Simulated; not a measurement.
# Te2Mo: a one-atom displacement scan, part 2 of 2

Aim: for Te2Mo, map the energy as atom 1 (Te) is pushed off its site.

DFT LDA, scalar-relativistic, plane waves, PAW. The steps go on from the part before.

### 7 Point x = 0.240 Å

input.yaml

```yaml
crystal:
  lattice:
    - [3.4665480215, 0.0, 0.0]
    - [-1.7332740108, 3.0021186501, 0.0]
    - [0.0, 0.0, 17.5198113284]
  atoms:
    - { symbol: Te, position: [0.3333333333, 0.6666666667, 0.9112330193] }
    - { symbol: Te, position: [0.3333333333, 0.6666666667, 0.1024657584] }
    - { symbol: Mo, position: [0.0, 0.0, 0.0] }
basis:
  ecutwfc: 420
kpoints:
  mp_grid: { grid: [12, 12, 2] }
hamiltonian:
  xc: lda
scf:
  occupations: { method: gaussian, width: 0.05 }
output:
  forces: true
  stress: true
  eigenvalues: true
```

Run with:

```
dft run input.yaml --threads 1 --pin off --max-ram 2560MiB --backend cpu --events-out ev --progress --plain --runs-dir out
```

Output (excerpt; [...] marks lines left out):

```text
[...]
SCF converged after 8 iterations
Free energy (F): -18497.514856 eV
[...]
E sigma→0 (E₀):  -18497.514856 eV
Fermi energy:    2.205457 eV
[...]
--- Forces (eV/Å), atoms counted from 1 ---
  atom   1  Te    -0.00000000    -0.00000000    -4.13900735
  atom   2  Te     0.00000000     0.00000000     0.44735078
  atom   3  Mo     0.00000000     0.00000000     3.69189133
[...]
--- Stress (GPa, compression-positive) ---
        2.951255       0.000000       0.000000
        0.000000       2.951255       0.000000
        0.000000       0.000000       6.361201
  P = ⅓ Tr σ = 4.0879 GPa (40.879 kbar)
--- Band table (eV; the first three rows and the last of 38) ---
  k-point 0: bands = ["-58.6050", "-34.7178", "-34.7178", "-34.6507", "-34.6507", "-34.6301", "-34.5533", "-34.5533", "-34.4526", "-34.4526", "-34.4189", "-32.8865", "-32.6976", "-32.6976", "-11.4316", "-10.0799", "-3.6200", "-0.5023", "-0.5023", "0.0835", "0.6619", "0.6619", "1.7130", [...]
[...]
```

Wall time 41 s (1 thread of AMD EPYC (Zen 3), shared host); peak memory 0.46 GiB.

### 8 Point x = -0.120 Å

input.yaml, as its differences from that of step 7:

```diff
@@ -6,3 +6,3 @@
   atoms:
-    - { symbol: Te, position: [0.3333333333, 0.6666666667, 0.9112330193] }
+    - { symbol: Te, position: [0.3333333333, 0.6666666667, 0.8906848528] }
     - { symbol: Te, position: [0.3333333333, 0.6666666667, 0.1024657584] }
```

Run with:

```
dft run input.yaml --threads 1 --pin off --max-ram 2560MiB --backend cpu --events-out ev --progress --plain --runs-dir out
```

Output (excerpt; [...] marks lines left out):

```text
[...]
SCF converged after 9 iterations
Free energy (F): -18497.885226 eV
[...]
E sigma→0 (E₀):  -18497.885226 eV
Fermi energy:    2.542240 eV
[...]
--- Forces (eV/Å), atoms counted from 1 ---
  atom   1  Te     0.00000000     0.00000000     1.33448286
  atom   2  Te    -0.00000000    -0.00000000    -0.17368909
  atom   3  Mo    -0.00000000    -0.00000000    -1.16077963
[...]
--- Stress (GPa, compression-positive) ---
       -0.885100       0.000000       0.000000
        0.000000      -0.885100       0.000000
        0.000000       0.000000      -2.520275
  P = ⅓ Tr σ = -1.4302 GPa (-14.302 kbar)
--- Band table (eV; the first three rows and the last of 38) ---
  k-point 0: bands = ["-58.5233", "-34.4569", "-34.4569", "-34.4204", "-34.4204", "-34.3923", "-34.3923", "-34.3796", "-34.3469", "-34.3469", "-34.3248", "-32.7706", "-32.5574", "-32.5574", "-10.8400", "-10.0029", "-3.1064", "-0.1102", "0.5109", "0.5109", "1.2918", "1.3085", "1.3085", [...]
[...]
```

Wall time 35 s (1 thread of AMD EPYC (Zen 3), shared host); peak memory 0.45 GiB.

### 9 x = 0.600 Å

input.yaml, as its differences from that of step 8:

```diff
@@ -6,3 +6,3 @@
   atoms:
-    - { symbol: Te, position: [0.3333333333, 0.6666666667, 0.8906848528] }
+    - { symbol: Te, position: [0.3333333333, 0.6666666667, 0.9317811857] }
     - { symbol: Te, position: [0.3333333333, 0.6666666667, 0.1024657584] }
```

Run with:

```
dft run input.yaml --threads 1 --pin off --max-ram 2560MiB --backend cpu --events-out ev --progress --plain --runs-dir out
```

Output (excerpt; [...] marks lines left out):

```text
Warning: RAYON_NUM_THREADS=1 ignored (pool sized by the plan → 1); use --threads N
[...]
Pseudopotentials: kind: paw
Pseudopotential: Te, paw, valence charge 16, recommended cutoff 420 eV (normal), Te.paw
Pseudopotential: Mo, paw, valence charge 14, recommended cutoff 420 eV (normal), Mo.paw
Functional definition: SPW92
[...]
Crystal: 3 atoms, lattice volume = 182.328 Å³
Basis set: ecut = 420 eV, 3533 PW (Γ)
Bands: 28, of which v1, the nominal top of the filled ones, is band 23 counted from 1 (22 counted from 0)
Symmetry: 6 space group operations
Space group: P3m1 (ITA 156), of the structure as read, at distance tolerance 5.7e-5 Å
k-points: 38 of 288 (time reversal used)
[...]
SCF iter   1: F=—  HF=-18494.746243 eV  |F-HF|=—  |Δ(HF+E_count)|=         —  Δρ=5.76e-3  dr2=1.76e-1  ethr=1.77e-3  ⟨swp⟩=9.9  Hψ=5869  notcnv=0
[...]
SCF iter   8: F=-18494.723136 eV  HF=-18494.723136 eV  |F-HF|=6.33e-10  |Δ(HF+E_count)|=   1.38e-9  Δρ=2.31e-6  dr2=1.17e-8  ethr=2.17e-10  ⟨swp⟩=11.0  Hψ=5036  notcnv=0
[...]
SCF converged after 8 iterations
Free energy (F): -18494.723136 eV
[...]
E sigma→0 (E₀):  -18494.722681 eV
Entropy (-TS):   -0.000910 eV (-0.303 meV/atom)
Fermi energy:    2.668322 eV
[...]
--- Forces (eV/Å), atoms counted from 1 ---
  atom   1  Te    -0.00000000    -0.00000000   -10.88151129
  atom   2  Te     0.00000000     0.00000000     1.92165156
  atom   3  Mo     0.00000000     0.00000000     8.95985482
[...]
--- Stress (GPa, compression-positive) ---
       13.031855       0.000000       0.000000
        0.000000      13.031855       0.000000
        0.000000       0.000000      14.459311
  P = ⅓ Tr σ = 13.5077 GPa (135.077 kbar)
--- Band table (eV; the first three rows and the last of 38) ---
[...]
```

Run time: 35 s. Hardware: 1 thread of AMD EPYC (Zen 3), shared host; peak memory 0.46 GiB.

### 10 At x = -0.480 Å

input.yaml, as its differences from that of step 9:

```diff
@@ -6,3 +6,3 @@
   atoms:
-    - { symbol: Te, position: [0.3333333333, 0.6666666667, 0.9317811857] }
+    - { symbol: Te, position: [0.3333333333, 0.6666666667, 0.8701366863] }
     - { symbol: Te, position: [0.3333333333, 0.6666666667, 0.1024657584] }
```

Run with:

```
dft run input.yaml --threads 1 --pin off --max-ram 2560MiB --backend cpu --events-out ev --progress --plain --runs-dir out
```

Output (excerpt; [...] marks lines left out):

```text
[...]
SCF converged after 8 iterations
Free energy (F): -18496.999258 eV
[...]
E sigma→0 (E₀):  -18496.999253 eV
Entropy (-TS):   -0.000009 eV (-0.003 meV/atom)
Fermi energy:    2.498889 eV
[...]
--- Forces (eV/Å), atoms counted from 1 ---
  atom   1  Te     0.00000000     0.00000000     3.13467210
  atom   2  Te    -0.00000000    -0.00000000    -0.56878935
  atom   3  Mo    -0.00000000    -0.00000000    -2.56574959
[...]
--- Stress (GPa, compression-positive) ---
       -2.313738       0.000000      -0.000000
        0.000000      -2.313738      -0.000000
       -0.000000      -0.000000      -7.164633
  P = ⅓ Tr σ = -3.9307 GPa (-39.307 kbar)
--- Band table (eV; the first three rows and the last of 38) ---
[...]
```

It took 34 s on 1 thread of AMD EPYC (Zen 3), shared host; peak memory 0.46 GiB.

### 11 At x = 0.360 Å

input.yaml, as its differences from that of step 10:

```diff
@@ -6,3 +6,3 @@
   atoms:
-    - { symbol: Te, position: [0.3333333333, 0.6666666667, 0.8701366863] }
+    - { symbol: Te, position: [0.3333333333, 0.6666666667, 0.9180824081] }
     - { symbol: Te, position: [0.3333333333, 0.6666666667, 0.1024657584] }
```

Run with:

```
dft run input.yaml --threads 1 --pin off --max-ram 2560MiB --backend cpu --events-out ev --progress --plain --runs-dir out
```

Output (excerpt; [...] marks lines left out):

```text
Warning: RAYON_NUM_THREADS=1 ignored (pool sized by the plan → 1); use --threads N
[...]
Pseudopotentials: kind: paw
Pseudopotential: Te, paw, valence charge 16, recommended cutoff 420 eV (normal), Te.paw
Pseudopotential: Mo, paw, valence charge 14, recommended cutoff 420 eV (normal), Mo.paw
Functional definition: SPW92
[...]
Crystal: 3 atoms, lattice volume = 182.328 Å³
Basis set: ecut = 420 eV, 3533 PW (Γ)
Bands: 28, of which v1, the nominal top of the filled ones, is band 23 counted from 1 (22 counted from 0)
Symmetry: 6 space group operations
Space group: P3m1 (ITA 156), of the structure as read, at distance tolerance 5.7e-5 Å
k-points: 38 of 288 (time reversal used)
[...]
SCF iter   1: F=—  HF=-18496.879148 eV  |F-HF|=—  |Δ(HF+E_count)|=         —  Δρ=5.16e-3  dr2=1.70e-1  ethr=1.77e-3  ⟨swp⟩=9.8  Hψ=5673  notcnv=0
[...]
SCF iter   9: F=-18496.855734 eV  HF=-18496.855734 eV  |F-HF|=1.12e-9  |Δ(HF+E_count)|=   5.73e-8  Δρ=1.14e-6  dr2=2.85e-9  ethr=2.17e-10  ⟨swp⟩=5.8  Hψ=3720  notcnv=0
[...]
SCF converged after 9 iterations
Free energy (F): -18496.855734 eV
[...]
E sigma→0 (E₀):  -18496.855723 eV
Entropy (-TS):   -0.000021 eV (-0.007 meV/atom)
Fermi energy:    2.229757 eV
[...]
--- Forces (eV/Å), atoms counted from 1 ---
  atom   1  Te    -0.00000000    -0.00000000    -6.90305262
  atom   2  Te     0.00000000     0.00000000     0.80705081
  atom   3  Mo     0.00000000     0.00000000     6.09622307
[...]
--- Stress (GPa, compression-positive) ---
        5.292662       0.000000       0.000000
        0.000000       5.292662       0.000000
        0.000000       0.000000       9.977077
  P = ⅓ Tr σ = 6.8541 GPa (68.541 kbar)
--- Band table (eV; the first three rows and the last of 38) ---
[...]
```

Run time: 42 s. Hardware: 1 thread of AMD EPYC (Zen 3), shared host; peak memory 0.46 GiB.

### 12 At x = -0.240 Å

input.yaml, as its differences from that of step 11:

```diff
@@ -6,3 +6,3 @@
   atoms:
-    - { symbol: Te, position: [0.3333333333, 0.6666666667, 0.9180824081] }
+    - { symbol: Te, position: [0.3333333333, 0.6666666667, 0.8838354639] }
     - { symbol: Te, position: [0.3333333333, 0.6666666667, 0.1024657584] }
```

Run with:

```
dft run input.yaml --threads 1 --pin off --max-ram 2560MiB --backend cpu --events-out ev --progress --plain --runs-dir out
```

Output (excerpt; [...] marks lines left out):

```text
Warning: RAYON_NUM_THREADS=1 ignored (pool sized by the plan → 1); use --threads N
[...]
Pseudopotentials: kind: paw
Pseudopotential: Te, paw, valence charge 16, recommended cutoff 420 eV (normal), Te.paw
Pseudopotential: Mo, paw, valence charge 14, recommended cutoff 420 eV (normal), Mo.paw
Functional definition: SPW92
[...]
Crystal: 3 atoms, lattice volume = 182.328 Å³
Basis set: ecut = 420 eV, 3533 PW (Γ)
Bands: 28, of which v1, the nominal top of the filled ones, is band 23 counted from 1 (22 counted from 0)
Symmetry: 6 space group operations
Space group: P3m1 (ITA 156), of the structure as read, at distance tolerance 5.7e-5 Å
k-points: 38 of 288 (time reversal used)
[...]
SCF iter   1: F=—  HF=-18497.675703 eV  |F-HF|=—  |Δ(HF+E_count)|=         —  Δρ=5.63e-3  dr2=5.33e-2  ethr=1.77e-3  ⟨swp⟩=9.6  Hψ=5403  notcnv=0
[...]
SCF iter   9: F=-18497.666482 eV  HF=-18497.666482 eV  |F-HF|=4.47e-9  |Δ(HF+E_count)|=   7.20e-8  Δρ=1.83e-6  dr2=1.22e-8  ethr=2.17e-10  ⟨swp⟩=6.6  Hψ=4252  notcnv=0
[...]
SCF converged after 9 iterations
Free energy (F): -18497.666482 eV
[...]
E sigma→0 (E₀):  -18497.666482 eV
Fermi energy:    2.508584 eV
[...]
--- Forces (eV/Å), atoms counted from 1 ---
  atom   1  Te     0.00000000     0.00000000     2.24838708
  atom   2  Te    -0.00000000    -0.00000000    -0.32172994
  atom   3  Mo    -0.00000000    -0.00000000    -1.92653383
[...]
--- Stress (GPa, compression-positive) ---
       -1.519072       0.000000      -0.000000
        0.000000      -1.519072      -0.000000
       -0.000000      -0.000000      -4.528804
  P = ⅓ Tr σ = -2.5223 GPa (-25.223 kbar)
--- Band table (eV; the first three rows and the last of 38) ---
  k-point 0: bands = ["-58.5188", "-34.4304", "-34.4304", "-34.3904", "-34.3904", "-34.3736", "-34.3736", "-34.3680", "-34.3154", "-34.3154", "-34.2922", "-32.7571", "-32.5363", "-32.5363", "-10.7033", "-9.9813", "-2.9887", "-0.2666", "0.6760", "0.6760", "1.3133", "1.5260", "1.5260", [...]
[...]
```

It took 35 s on 1 thread of AMD EPYC (Zen 3), shared host; peak memory 0.46 GiB.

### 13 All points together

The scan, with free energies counted from the undisturbed cell:

```tsv
x (Å)	ΔE (meV/cell)	force on the moved atoms (eV/Å)	pressure (GPa)	gap on the mesh (eV)
-0.600	1350.2	3.095	-4.4	0.00
-0.480	970.9	3.135	-3.9	0.23
-0.360	611.0	2.824	-3.3	0.54
-0.240	303.6	2.248	-2.5	0.86
-0.120	84.9	1.335	-1.4	1.13
0.000	0.0	0.004	0.0	1.24
0.240	455.3	-4.139	4.1	0.92
0.360	1114.4	-6.903	6.9	0.21
0.480	2075.6	-8.727	10.0	0.00
0.600	3247.0	-10.882	13.5	0.00
```

Where the gap reads zero, the mesh chosen for the insulator is on the coarse side.

### 14 What came out

This closing draws on all 2 parts.

| quantity | value |
| --- | --- |
| force constant along x, from the points at -0.120, 0 and 0.240 Å | 13.14 eV/Å² |

What this shows: Near the site the force constant is 13.14 eV/Å². The step of 0.24 Å is wide, so anharmonic terms mix in. The undisturbed cell stays the lowest of the sampled points. The well is lopsided: x = 0.600 Å costs 3247 meV against 1350 meV on the other side, and the dearer side brings atoms closer together. The gap on the mesh, 1.24 eV at the start, reads zero at x = -0.600. These runs have no spin-orbit coupling; with Te it would split and shift bands. The cell holds empty space of several Å, a single layer or slab in vacuum, so volume, pressure and the long edge depend on that space.
